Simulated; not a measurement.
**CsO2: magnetic order and moments**

Aim, for CsO2: test the held total moment.

Program: an electronic-structure code. Level of theory: DFT PBEsol, scalar-relativistic, plane waves, PAW. These are calculated values, not measurements.

**1. Starting point**

The structure is orthorhombic, space group Cmmm (No. 65). The conventional cell has a = 4.794 Å, b = 6.539 Å, c = 4.008 Å, α = 90.00°, β = 90.00°, γ = 90.00°. Cs (site symmetry mmm) is surrounded by 12 O at 3.20 to 3.28 Å. O (site symmetry m2m) has 1 O at 1.35 Å as nearest neighbours.

Structure file:

```cif
data_structure
_symmetry_space_group_name_H-M 'Cmmm'
_symmetry_Int_Tables_number 65
_cell_length_a 4.7937
_cell_length_b 6.5385
_cell_length_c 4.0077
_cell_angle_alpha 90.000
_cell_angle_beta 90.000
_cell_angle_gamma 90.000
_cell_volume 125.62
loop_
_atom_site_label
_atom_site_type_symbol
_atom_site_symmetry_multiplicity
_atom_site_Wyckoff_symbol
_atom_site_fract_x
_atom_site_fract_y
_atom_site_fract_z
_atom_site_occupancy
Cs1 Cs 2 b 0.50000 0.00000 0.00000 1
O1 O 4 j 0.50000 0.39692 0.50000 1
```

Source of the structure: the Materials Project (structure only). It is taken as it stands there.

**2. The base run, which the others are set against**

input.yaml reads:

```yaml
crystal:
  lattice:
    - [2.39687053, -3.26925512, 0.0]
    - [2.39687053, 3.26925512, 0.0]
    - [0.0, 0.0, 4.00771466]
  atoms:
    - { symbol: Cs, position: [0.5, 0.5, 0.0] }
    - { symbol: O, position: [0.10308105, 0.89691895, 0.5], spin: 0.35 }
    - { symbol: O, position: [0.89691895, 0.10308105, 0.5], spin: 0.35 }
basis:
  ecutwfc: 420
kpoints:
  mp_grid: { grid: [12, 12, 10] }
hamiltonian:
  xc: pbesol
scf:
  occupations: { method: gaussian, width: 0.1 }
output:
  forces: true
  stress: true
  eigenvalues: true
  populations: true
magnetization:
  spin_polarized: true
```

Its results, from an earlier run: -2235.0033 eV/atom at zero smearing, pressure -1.79 GPa, largest force 0.516 eV/Å, no gap on the mesh, site moments O +0.32 (×2) μB, in 12 SCF cycles and 29 s.

**3. Held total moment set to 0 μB**

input.yaml reads:

```yaml
crystal:
  lattice:
    - [2.39687053, -3.26925512, 0.0]
    - [2.39687053, 3.26925512, 0.0]
    - [0.0, 0.0, 4.00771466]
  atoms:
    - { symbol: Cs, position: [0.5, 0.5, 0.0] }
    - { symbol: O, position: [0.10308105, 0.89691895, 0.5] }
    - { symbol: O, position: [0.89691895, 0.10308105, 0.5] }
basis:
  ecutwfc: 420
kpoints:
  mp_grid: { grid: [12, 12, 10] }
hamiltonian:
  xc: pbesol
scf:
  occupations: { method: gaussian, width: 0.1 }
  lower_state_search: "off"
output:
  forces: true
  stress: true
  eigenvalues: true
magnetization:
  spin_polarized: true
  initial_magnetization: 0.0
  spin_locking: { lock_magnetization: hard }
```

On the command line:

```
$ dft run input.yaml --threads 1 --pin off --max-ram 2560MiB --backend cpu --events-out ev --progress --plain --runs-dir out
```

What it wrote (excerpt; [...] marks lines left out):

```text
Warning: output.stress: scf.convergence.dr2_threshold = 1e-7 eV (the SCF's general default) is looser than the 3e-10 eV advised for a printed stress (1e-10 eV for each atom of the cell: 3). What an SCF threshold leaves in a stress goes as its square root, and in the free energy as the [...]
Warning: RAYON_NUM_THREADS=1 ignored (pool sized by the plan → 1); use --threads N
[...]
Pseudopotentials: kind: paw
Pseudopotential: Cs, paw, valence charge 9, recommended cutoff 420 eV (normal), Cs.paw
Pseudopotential: O, paw, valence charge 6, recommended cutoff 420 eV (normal), O.paw
Functional definition: PBEsol
[...]
Crystal: 3 atoms, lattice volume = 62.809 Å³
Basis set: ecut = 420 eV, 1235 PW (Γ), exchange–correlation on 60×60×54 points (8 copies of the dense FFT grid, shifted against one another)
Bands: 15, of which v1, the nominal top of the filled ones, is band 11 counted from 1 (10 counted from 0)
Symmetry: 8 space group operations
Space group: Cmmm (ITA 65), of the structure as read, at distance tolerance 4.0e-5 Å
k-points: 258 of 1440
[...]
SCF iter   1: F=—  HF=-6707.825441 eV  |F-HF|=—  |Δ(HF+E_count)|=         —  Δρ=5.68e-2 (↑5.68e-2 ↓5.68e-2)  dr2=1.02e1  dr2_m=0.00e0  M=0.000 μB ∫|m|=0.000 μB  β_m=0.30  ethr=3.10e-3  ⟨swp⟩=6.6  Hψ=25340  notcnv=0
[...]
spin=Collinear: Kerker preconditioning applied to the charge; magnetization (m = ρ↑ − ρ↓) channel mixes plain (no charge-response kernel on spin).
[...]
SCF iter   9: F=-6704.883503 eV  HF=-6704.883503 eV  |F-HF|=1.25e-7  |Δ(HF+E_count)|=   3.51e-6  Δρ=6.11e-6 (↑6.11e-6 ↓6.11e-6)  dr2=9.22e-8  dr2_m=0.00e0  M=0.000 μB ∫|m|=0.000 μB  ethr=4.76e-10  ⟨swp⟩=6.7  Hψ=24901  notcnv=0
[...]
SCF converged after 9 iterations
Stability checked in part: among states of this total moment the steps that led to this state did not find it unstable. No probe was made; neither looks for a lower state of another moment (fixed_total_moment; see scf.lower_state_search)
Magnetization: 0.0000 μB (10.5000 up, 10.5000 down)
Absolute magnetization: 0.0000 μB (∫|ρ↑−ρ↓|)
Spin contamination: 0.0000 ħ² per cell (⟨S²⟩ above its minimum at these occupations)
Per-site moments (μB) at R_I (Å): [(0.0, 1.318368573979025), (0.0, 0.5560471133043354), (0.0, 0.5560471133043354)]
Free energy (F): -6704.883503 eV
[...]
E sigma→0 (E₀):  -6704.870518 eV
Entropy (-TS):   -0.025970 eV (-8.657 meV/atom)
Fermi energy:    5.312040 (↑ 5.312040, ↓ 5.312040) eV
[...]
--- Forces (eV/Å), atoms counted from 1 ---
  atom   1  Cs    -0.00000000     0.00000000     0.00000000
  atom   2  O      0.00000000     0.51559836     0.00000000
  atom   3  O      0.00000000    -0.51559836     0.00000000
[...]
--- Stress (GPa, compression-positive) ---
       -1.354316       0.000000       0.000000
        0.000000      -3.198593       0.000000
        0.000000       0.000000      -2.193854
  P = ⅓ Tr σ = -2.2489 GPa (-22.489 kbar)
--- Band table (eV; the first three rows and the last of 516) ---
  k-point 0 ↑: bands = ["-17.7514", "-15.5401", "-8.4467", "-2.3671", "-2.2977", "-1.8629", "-1.2712", "0.7221", "0.8748", "4.4077", "5.5084", "8.9260", "10.0744", "11.0661", "12.1505"]
[...]
```

Run time: 12 s. Hardware: 1 thread of INTEL XEON PLATINUM 8581C at 2.10GHz (Emerald Rapids), shared host; peak memory 0.63 GiB.

Read-out: -2234.9568 eV/atom at zero smearing, pressure -2.25 GPa, largest force 0.516 eV/Å and no gap on the mesh. The log warns that no starting moments were given.

**4. Held total moment set to 0.5 μB**

Changes to input.yaml since step 3:

```diff
@@ -24,3 +24,3 @@
   spin_polarized: true
-  initial_magnetization: 0.0
+  initial_magnetization: 0.5
   spin_locking: { lock_magnetization: hard }
```

On the command line:

```
$ dft run input.yaml --threads 1 --pin off --max-ram 2560MiB --backend cpu --events-out ev --progress --plain --runs-dir out
```

What it wrote (excerpt; [...] marks lines left out):

```text
[...]
SCF converged after 14 iterations
Stability checked in part: among states of this total moment the steps that led to this state did not find it unstable. No probe was made; neither looks for a lower state of another moment (fixed_total_moment; see scf.lower_state_search)
Magnetization: 0.5000 μB (10.7500 up, 10.2500 down)
Absolute magnetization: 0.5219 μB (∫|ρ↑−ρ↓|, with the PAW one-centre terms)
Spin contamination: 0.0288 ħ² per cell (⟨S²⟩ above its minimum at these occupations)
Per-site moments (μB) at R_I (Å): [(0.001081530298703574, 1.318368573979025), (0.15695727971272935, 0.5560471133043354), (0.15695727971272927, 0.5560471133043354)]
Free energy (F): -6704.930305 eV
[...]
E sigma→0 (E₀):  -6704.920365 eV
Entropy (-TS):   -0.019880 eV (-6.627 meV/atom)
Fermi energy:    5.432060 (↑ 5.327007, ↓ 5.537112) eV
[...]
--- Forces (eV/Å), atoms counted from 1 ---
  atom   1  Cs    -0.00000000     0.00000000     0.00000000
  atom   2  O      0.00000000     0.51079394     0.00000000
  atom   3  O      0.00000000    -0.51079394     0.00000000
[...]
--- Stress (GPa, compression-positive) ---
       -1.035658       0.000000       0.000000
        0.000000      -2.896169       0.000000
        0.000000       0.000000      -2.346743
  P = ⅓ Tr σ = -2.0929 GPa (-20.929 kbar)
--- Band table (eV; the first three rows and the last of 516) ---
  k-point 0 ↑: bands = ["-17.8635", "-15.5563", "-8.6210", "-2.3780", "-2.3413", "-1.8796", "-1.3413", "0.4347", "0.8531", "4.3754", "5.1098", "8.9011", "10.0738", "11.0476", "12.0705"]
[...]
```

It took 29 s on 1 thread of INTEL XEON PLATINUM 8581C at 2.10GHz (Emerald Rapids), shared host; peak memory 0.67 GiB.

This run gives -2234.9735 eV/atom at zero smearing, pressure -2.09 GPa, largest force 0.511 eV/Å and no gap on the mesh. Site moments in spheres: O +0.16 (×2) μB; cell moment 0.50 μB.

**5. Held total moment set to 1 μB**

Changes to input.yaml since step 4:

```diff
@@ -24,3 +24,3 @@
   spin_polarized: true
-  initial_magnetization: 0.5
+  initial_magnetization: 1.0
   spin_locking: { lock_magnetization: hard }
```

On the command line:

```
$ dft run input.yaml --threads 1 --pin off --max-ram 2560MiB --backend cpu --events-out ev --progress --plain --runs-dir out
```

What it wrote (excerpt; [...] marks lines left out):

```text
Warning: output.stress: scf.convergence.dr2_threshold = 1e-7 eV (the SCF's general default) is looser than the 3e-10 eV advised for a printed stress (1e-10 eV for each atom of the cell: 3). What an SCF threshold leaves in a stress goes as its square root, and in the free energy as the [...]
Warning: RAYON_NUM_THREADS=1 ignored (pool sized by the plan → 1); use --threads N
[...]
[... 4 set-up lines as earlier in the session ...]
[...]
Crystal: 3 atoms, lattice volume = 62.809 Å³
Basis set: ecut = 420 eV, 1235 PW (Γ), exchange–correlation on 60×60×54 points (8 copies of the dense FFT grid, shifted against one another)
Bands: 15, of which v1, the nominal top of the filled ones, is band 11 counted from 1 (10 counted from 0)
[... 2 set-up lines as earlier in the session ...]
[...]
Magnetization: 1.0000 μB (11.0000 up, 10.0000 down)
Absolute magnetization: 1.0336 μB (∫|ρ↑−ρ↓|, with the PAW one-centre terms)
Spin contamination: 0.0042 ħ² per cell (⟨S²⟩ above its minimum at these occupations)
Per-site moments (μB) at R_I (Å): [(-0.0011316820153047843, 1.318368573979025), (0.31845003965701574, 0.5560471133043354), (0.3184500396570157, 0.5560471133043354)]
Free energy (F): -6705.017331 eV
[...]
E sigma→0 (E₀):  -6705.009962 eV
Entropy (-TS):   -0.014739 eV (-4.913 meV/atom)
Fermi energy:    5.683717 (↑ 7.067963, ↓ 5.683717) eV
[...]
--- Forces (eV/Å), atoms counted from 1 ---
  atom   1  Cs     0.00000000     0.00000000     0.00000000
  atom   2  O      0.00000000     0.51590312     0.00000000
  atom   3  O      0.00000000    -0.51590312     0.00000000
[...]
--- Stress (GPa, compression-positive) ---
       -0.888069       0.000000       0.000000
        0.000000      -2.446753       0.000000
        0.000000       0.000000      -2.026124
  P = ⅓ Tr σ = -1.7870 GPa (-17.870 kbar)
--- Band table (eV; the first three rows and the last of 516) ---
  k-point 0 ↑: bands = ["-17.9878", "-15.5570", "-8.8096", "-2.4183", "-2.3413", "-1.8738", "-1.4377", "0.4534", "0.5022", "3.9716", "5.1221", "8.9217", "10.0334", "10.9871", "11.9671"]
[...]
```

It took 25 s on 1 thread of INTEL XEON PLATINUM 8581C at 2.10GHz (Emerald Rapids), shared host; peak memory 0.69 GiB.

Result: -2235.0033 eV/atom at zero smearing, pressure -1.79 GPa, largest force 0.516 eV/Å and no gap on the mesh. Site moments in spheres: O +0.32 (×2) μB; cell moment 1.00 μB.

**6. Held total moment: 1.5 μB**

Changes to input.yaml since step 5:

```diff
@@ -24,3 +24,3 @@
   spin_polarized: true
-  initial_magnetization: 1.0
+  initial_magnetization: 1.5
   spin_locking: { lock_magnetization: hard }
```

On the command line:

```
$ dft run input.yaml --threads 1 --pin off --max-ram 2560MiB --backend cpu --events-out ev --progress --plain --runs-dir out
```

What it wrote (excerpt; [...] marks lines left out):

```text
[...]
SCF converged after 10 iterations
Stability checked in part: among states of this total moment the steps that led to this state did not find it unstable. No probe was made; neither looks for a lower state of another moment (fixed_total_moment; see scf.lower_state_search)
Magnetization: 1.5000 μB (11.2500 up, 9.7500 down)
Absolute magnetization: 1.5139 μB (∫|ρ↑−ρ↓|, with the PAW one-centre terms)
Spin contamination: 0.0044 ħ² per cell (⟨S²⟩ above its minimum at these occupations)
Per-site moments (μB) at R_I (Å): [(0.045873414327422986, 1.318368573979025), (0.4092416461910416, 0.5560471133043354), (0.40924164619104153, 0.5560471133043354)]
Free energy (F): -6704.026663 eV
[...]
E sigma→0 (E₀):  -6704.016285 eV
Entropy (-TS):   -0.020757 eV (-6.919 meV/atom)
Fermi energy:    7.466632 (↑ 9.591908, ↓ 5.341355) eV
[...]
--- Forces (eV/Å), atoms counted from 1 ---
  atom   1  Cs     0.00000000     0.00000000     0.00000000
  atom   2  O      0.00000000     0.86881656     0.00000000
  atom   3  O      0.00000000    -0.86881656     0.00000000
[...]
--- Stress (GPa, compression-positive) ---
        1.187853       0.000000       0.000000
        0.000000      -2.299790       0.000000
        0.000000       0.000000       0.133369
  P = ⅓ Tr σ = -0.3262 GPa (-3.262 kbar)
--- Band table (eV; the first three rows and the last of 516) ---
  k-point 0 ↑: bands = ["-18.5179", "-15.4206", "-9.4027", "-2.4094", "-2.3375", "-1.9260", "-1.7458", "-0.0130", "0.1253", "3.5006", "4.4364", "8.7125", "9.7878", "10.8673", "11.4558", "13.2023"]
[...]
```

It took 24 s on 1 thread of INTEL XEON PLATINUM 8581C at 2.10GHz (Emerald Rapids), shared host; peak memory 0.69 GiB.

Result: -2234.6721 eV/atom at zero smearing, pressure -0.33 GPa, largest force 0.869 eV/Å and no gap on the mesh. Site moments in spheres: O +0.41 (×2) μB; cell moment 1.50 μB.

[end of part 1 of 2]
